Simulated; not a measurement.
# Rb2PdC2: energy landscapes

This session takes Rb2PdC2 and sets out to break the symmetry and see whether a relaxation comes back.

Method: DFT LDA, scalar-relativistic, plane waves, PAW.

1 further run of the same task is left out (set aside as unsound or not needed).

## (1) The system as given

It takes space group P-3m1 (No. 164, trigonal). The conventional cell has a = 5.205 Å, b = 5.205 Å, c = 5.196 Å, α = 90.00°, β = 90.00°, γ = 120.00°. Rb (site symmetry 3m) is surrounded by 6 C at 3.05 to 3.49 Å and 3 Pd at 3.34 Å. Around Pd (site symmetry -3m) lie 2 C at 1.97 Å. C (site symmetry 3m) has 1 C at 1.26 Å as nearest neighbours.

As a file:

```
CELL_PARAMETERS angstrom
5.20497 0.00000 0.00000
-2.60249 4.50764 0.00000
0.00000 0.00000 5.19586
ATOMIC_POSITIONS crystal
Rb 0.33333 0.66667 0.27932
Rb 0.66667 0.33333 0.72068
Pd 0.00000 0.00000 0.00000
C 0.00000 0.00000 0.37860
C 0.00000 0.00000 0.62140
```

It is the result of an earlier relaxation at this level (volume 24.38 Å³/atom; gap on the mesh: 1.52 eV).

## (2) The reference cell

The reference gives a free energy of -13671.7010 eV, pressure 0.04 GPa, largest force 0.084 eV/Å and gap on the mesh 1.51 eV. It was computed beforehand with the settings of the runs below.

## (3) Breaking the symmetry

All atoms moved at random, sigma 0.1 Å a component, cell strained at random, sigma 0.06. Displacements in the unstrained cell, with the mean shift removed:

```tsv
atom	ux (Å)	uy (Å)	uz (Å)
Rb1	0.186	-0.028	-0.019
Rb2	-0.201	-0.004	-0.051
Pd3	0.160	-0.083	0.040
C4	0.058	0.040	0.021
C5	-0.204	0.075	0.009
```

Strain (xx, yy, zz, yz, xz, xy; engineering shear): (0.0155, -0.0405, 0.0043, -0.0690, -0.0552, -0.0242).

## (4) The disturbed cell, one point

Input file input.yaml:

```yaml
crystal:
  lattice:
    - [5.2854018945, -0.0628818141, -0.143701656]
    - [-2.6971581957, 4.3566445573, -0.0836229654]
    - [-0.1434502216, -0.1792115573, 5.2183696254]
  atoms:
    - { symbol: Rb, position: [0.3660636803, 0.6604842957, 0.2756496034] }
    - { symbol: Rb, position: [0.6277407154, 0.3325524566, 0.7108373186] }
    - { symbol: Pd, position: [0.0215056078, -0.018514862, 0.0077145555] }
    - { symbol: C, position: [0.0155378723, 0.0089296847, 0.3826210934] }
    - { symbol: C, position: [-0.0308478758, 0.016548425, 0.623177429] }
basis:
  ecutwfc: 420
kpoints:
  mp_grid: { grid: [6, 6, 4] }
hamiltonian:
  xc: lda
scf:
  occupations: { method: gaussian, width: 0.05 }
output:
  forces: true
  stress: true
  eigenvalues: true
```

Launch:

```sh
dft run input.yaml --threads 1 --pin off --max-ram 2560MiB --backend cpu --events-out ev --progress --plain --runs-dir out
```

Log (excerpt; [...] marks lines left out):

```text
Warning: RAYON_NUM_THREADS=1 ignored (pool sized by the plan → 1); use --threads N
[...]
Pseudopotentials: kind: paw
Pseudopotential: Rb, paw, valence charge 9, recommended cutoff 420 eV (normal), Rb.paw
Pseudopotential: Pd, paw, valence charge 18, recommended cutoff 420 eV (normal), Pd.paw
Pseudopotential: C, paw, valence charge 4, recommended cutoff 420 eV (normal), C.paw
Functional definition: SPW92
[...]
Crystal: 5 atoms, lattice volume = 119.037 Å³
Basis set: ecut = 420 eV, 2331 PW (Γ)
Bands: 27, of which v1, the nominal top of the filled ones, is band 22 counted from 1 (21 counted from 0)
Symmetry: 1 space group operations
Space group: P1 (ITA 1), of the structure as read, at distance tolerance 4.9e-5 Å
k-points: 76 of 144 (time reversal used)
[...]
SCF iter   1: F=—  HF=-13671.302254 eV  |F-HF|=—  |Δ(HF+E_count)|=         —  Δρ=8.18e-3  dr2=1.10e-1  ethr=1.77e-3  ⟨swp⟩=6.2  Hψ=9649  notcnv=0
[...]
SCF iter   8: F=-13671.276059 eV  HF=-13671.276059 eV  |F-HF|=5.69e-8  |Δ(HF+E_count)|=   5.35e-7  Δρ=5.86e-6  dr2=5.32e-8  ethr=2.27e-10  ⟨swp⟩=4.8  Hψ=10148  notcnv=0
[...]
SCF converged after 8 iterations
Free energy (F): -13671.276059 eV
[...]
E sigma→0 (E₀):  -13671.276059 eV
Fermi energy:    6.726715 eV
[...]
--- Forces (eV/Å), atoms counted from 1 ---
  atom   1  Rb    -0.41406327     0.17822770    -0.12310988
  atom   2  Rb     0.38878195    -0.05639397     0.05241749
  atom   3  Pd    -1.06917872     0.64493027    -0.34294492
  atom   4  C     -0.30475156    -0.45839325     2.19750061
  atom   5  C      1.39916382    -0.30835134    -1.78390221
[...]
--- Stress (GPa, compression-positive) ---
        0.323081       0.666086       1.055235
        0.666086       2.336056       0.764569
        1.055236       0.764568      -4.881175
  P = ⅓ Tr σ = -0.7407 GPa (-7.407 kbar)
--- Band table (eV; the first three rows and the last of 76) ---
  k-point 0: bands = ["-77.1357", "-43.2352", "-42.8221", "-42.7814", "-20.5458", "-20.4024", "-6.9434", "-4.9783", "-4.9022", "-4.6398", "-4.6102", "-4.4242", "-4.3681", "0.7739", "1.1211", "3.4356", "3.5803", "3.9002", "4.0970", "4.5506", "4.6996", "4.7194", "9.6365", "9.8293", [...]
[...]
```

Wall time 43 s (1 thread of Intel Xeon at 2.50GHz (Skylake/Cascade Lake), shared host); peak memory 0.46 GiB.

## (5) Relaxing from there

input.yaml, as its differences from that of step 4:

```diff
@@ -23 +23,5 @@
   eigenvalues: true
+relax:
+  adjacent_minimum: "off"
+  f_tol: 0.01
+  max_steps: 80
```

Launch:

```sh
dft run input.yaml --threads 1 --pin off --max-ram 2560MiB --backend cpu --events-out ev --progress --plain --runs-dir out
```

Log (excerpt; [...] marks lines left out):

```text
Warning: output.stress: scf.convergence.dr2_threshold = 1e-7 eV (the SCF's general default) is looser than the 5e-10 eV advised for a printed stress (1e-10 eV for each atom of the cell: 5). What an SCF threshold leaves in a stress goes as its square root, and in the free energy as the [...]
Warning: RAYON_NUM_THREADS=1 ignored (pool sized by the plan → 1); use --threads N
[...]
[... 5 set-up lines as earlier in the session ...]
[...]
Crystal: 5 atoms, lattice volume = 119.037 Å³
Basis set: ecut = 420 eV, 2331 PW (Γ)
Bands: 27, of which v1, the nominal top of the filled ones, is band 22 counted from 1 (21 counted from 0)
[... 2 set-up lines as earlier in the session ...]
k-points: 76 of 144 (time reversal used)
[...]
  atom   1  Rb    -0.00041207     0.00011421    -0.00002763
  atom   2  Rb     0.00026921    -0.00007584     0.00068349
  atom   3  Pd     0.00007815    -0.00000399    -0.00002610
  atom   4  C     -0.00002184     0.00012561     0.00038531
  atom   5  C      0.00007410    -0.00018640    -0.00098495
[...]
--- Stress (GPa, compression-positive) ---
        0.197701       0.138319       0.284241
        0.138319       1.615011       0.661518
        0.284240       0.661517      -0.808547
  P = ⅓ Tr σ = 0.3347 GPa (3.347 kbar)
--- Band table (eV; the first three rows and the last of 76) ---
[... band rows left out ...]
[...]
--- Relaxed structure (6 steps of the walk, 5 accepted, 0 SCFs on fresh bases) ---
  F+E_penalty+E_count = -13671.65439509 eV   max|allowed force component| = 9.910e-4 eV/Å
  atoms:
    - { symbol: Rb, position: [0.3357998019103818, 0.6752058675487563, 0.2773879093263281] }
    - { symbol: Rb, position: [0.6642182049522601, 0.32480225296931825, 0.7222821426478201] }
    - { symbol: Pd, position: [-1.161223475081195e-5, -1.1495674969410443e-5, 0.00010313496179449376] }
    - { symbol: C, position: [0.0011257961452991114, -0.0014351405263299637, 0.3794158641827077] }
    - { symbol: C, position: [-0.0011321907731900865, 0.0014385156832249016, 0.6208109487813499] }
```

Run time: 4.4 min. Hardware: 1 thread of Intel Xeon at 2.50GHz (Skylake/Cascade Lake), shared host; peak memory 0.5 GiB.

The steps of the relaxation:

```
step  energy from step 1 (eV/cell)  largest force component (eV/Å)
   1                        0.0000                          2.1969
   2                       -0.3013                          0.7398
   3                       -0.3772                          0.0952
   4                       -0.3725                          0.8815
   5                       -0.3783                          0.0203
   6                       -0.3783                          0.0010
```

Step 1 is the start. Step 4 was tried and not accepted.

## (6) Breaking the symmetry

All atoms moved at random, sigma 0.05 Å a component, cell strained at random, sigma 0.03. Displacements in the unstrained cell, with the mean shift removed:

```tsv
atom	ux (Å)	uy (Å)	uz (Å)
Rb1	0.068	0.046	-0.051
Rb2	-0.014	-0.068	0.021
Pd3	-0.022	-0.010	-0.021
C4	-0.003	-0.019	0.055
C5	-0.029	0.052	-0.004
```

Strain (xx, yy, zz, yz, xz, xy; engineering shear): (-0.0495, 0.0483, -0.0345, 0.0755, 0.0198, -0.0790).

## (7) The disturbed cell, one point

Input file input.yaml:

```yaml
crystal:
  lattice:
    - [4.9475337879, -0.2056926262, 0.0516261902]
    - [-2.6519019336, 4.8279843968, 0.1442394048]
    - [0.05153586, 0.1960161432, 5.01642779]
  atoms:
    - { symbol: Rb, position: [0.3515928092, 0.6768870162, 0.2695464092] }
    - { symbol: Rb, position: [0.6564224884, 0.3182765286, 0.7247204361] }
    - { symbol: Pd, position: [-0.0054205317, -0.0023108029, -0.0039886067] }
    - { symbol: C, position: [-0.0026933244, -0.0043254862, 0.3891289735] }
    - { symbol: C, position: [9.85585e-05, 0.0114727443, 0.6205927878] }
basis:
  ecutwfc: 420
kpoints:
  mp_grid: { grid: [6, 6, 4] }
hamiltonian:
  xc: lda
scf:
  occupations: { method: gaussian, width: 0.05 }
output:
  forces: true
  stress: true
  eigenvalues: true
```

Launch:

```sh
dft run input.yaml --threads 1 --pin off --max-ram 2560MiB --backend cpu --events-out ev --progress --plain --runs-dir out
```

Log (excerpt; [...] marks lines left out):

```text
Warning: RAYON_NUM_THREADS=1 ignored (pool sized by the plan → 1); use --threads N
[...]
[... 5 set-up lines as earlier in the session ...]
[...]
Crystal: 5 atoms, lattice volume = 116.908 Å³
Basis set: ecut = 420 eV, 2299 PW (Γ)
Bands: 27, of which v1, the nominal top of the filled ones, is band 22 counted from 1 (21 counted from 0)
[... 2 set-up lines as earlier in the session ...]
k-points: 76 of 144 (time reversal used)
[...]
SCF iter   1: F=—  HF=-13671.083260 eV  |F-HF|=—  |Δ(HF+E_count)|=         —  Δρ=9.59e-3  dr2=1.48e-1  ethr=1.77e-3  ⟨swp⟩=6.3  Hψ=9920  notcnv=0
[...]
SCF iter   8: F=-13671.049929 eV  HF=-13671.049929 eV  |F-HF|=3.03e-8  |Δ(HF+E_count)|=  9.93e-10  Δρ=5.36e-6  dr2=3.73e-8  ethr=2.27e-10  ⟨swp⟩=5.0  Hψ=10183  notcnv=0
[...]
SCF converged after 8 iterations
Free energy (F): -13671.049929 eV
[...]
E sigma→0 (E₀):  -13671.049929 eV
Fermi energy:    6.927977 eV
[...]
--- Forces (eV/Å), atoms counted from 1 ---
  atom   1  Rb    -0.47579853    -0.37135860     0.11644090
  atom   2  Rb     0.26294940     0.40085420    -0.11172331
  atom   3  Pd     0.13243093     0.18539063     1.36362679
  atom   4  C      0.34692339    -0.53058731    -8.47513866
  atom   5  C     -0.26650787     0.31571174     7.10686319
[...]
--- Stress (GPa, compression-positive) ---
        3.142291       1.672654      -0.606980
        1.672654      -0.476928       0.869216
       -0.606978       0.869216      21.142822
  P = ⅓ Tr σ = 7.9361 GPa (79.361 kbar)
--- Band table (eV; the first three rows and the last of 76) ---
[... band rows left out ...]
[...]
```

Run time: 39 s. Hardware: 1 thread of Intel Xeon at 2.50GHz (Skylake/Cascade Lake), shared host; peak memory 0.46 GiB.

[end of part 1 of 2]
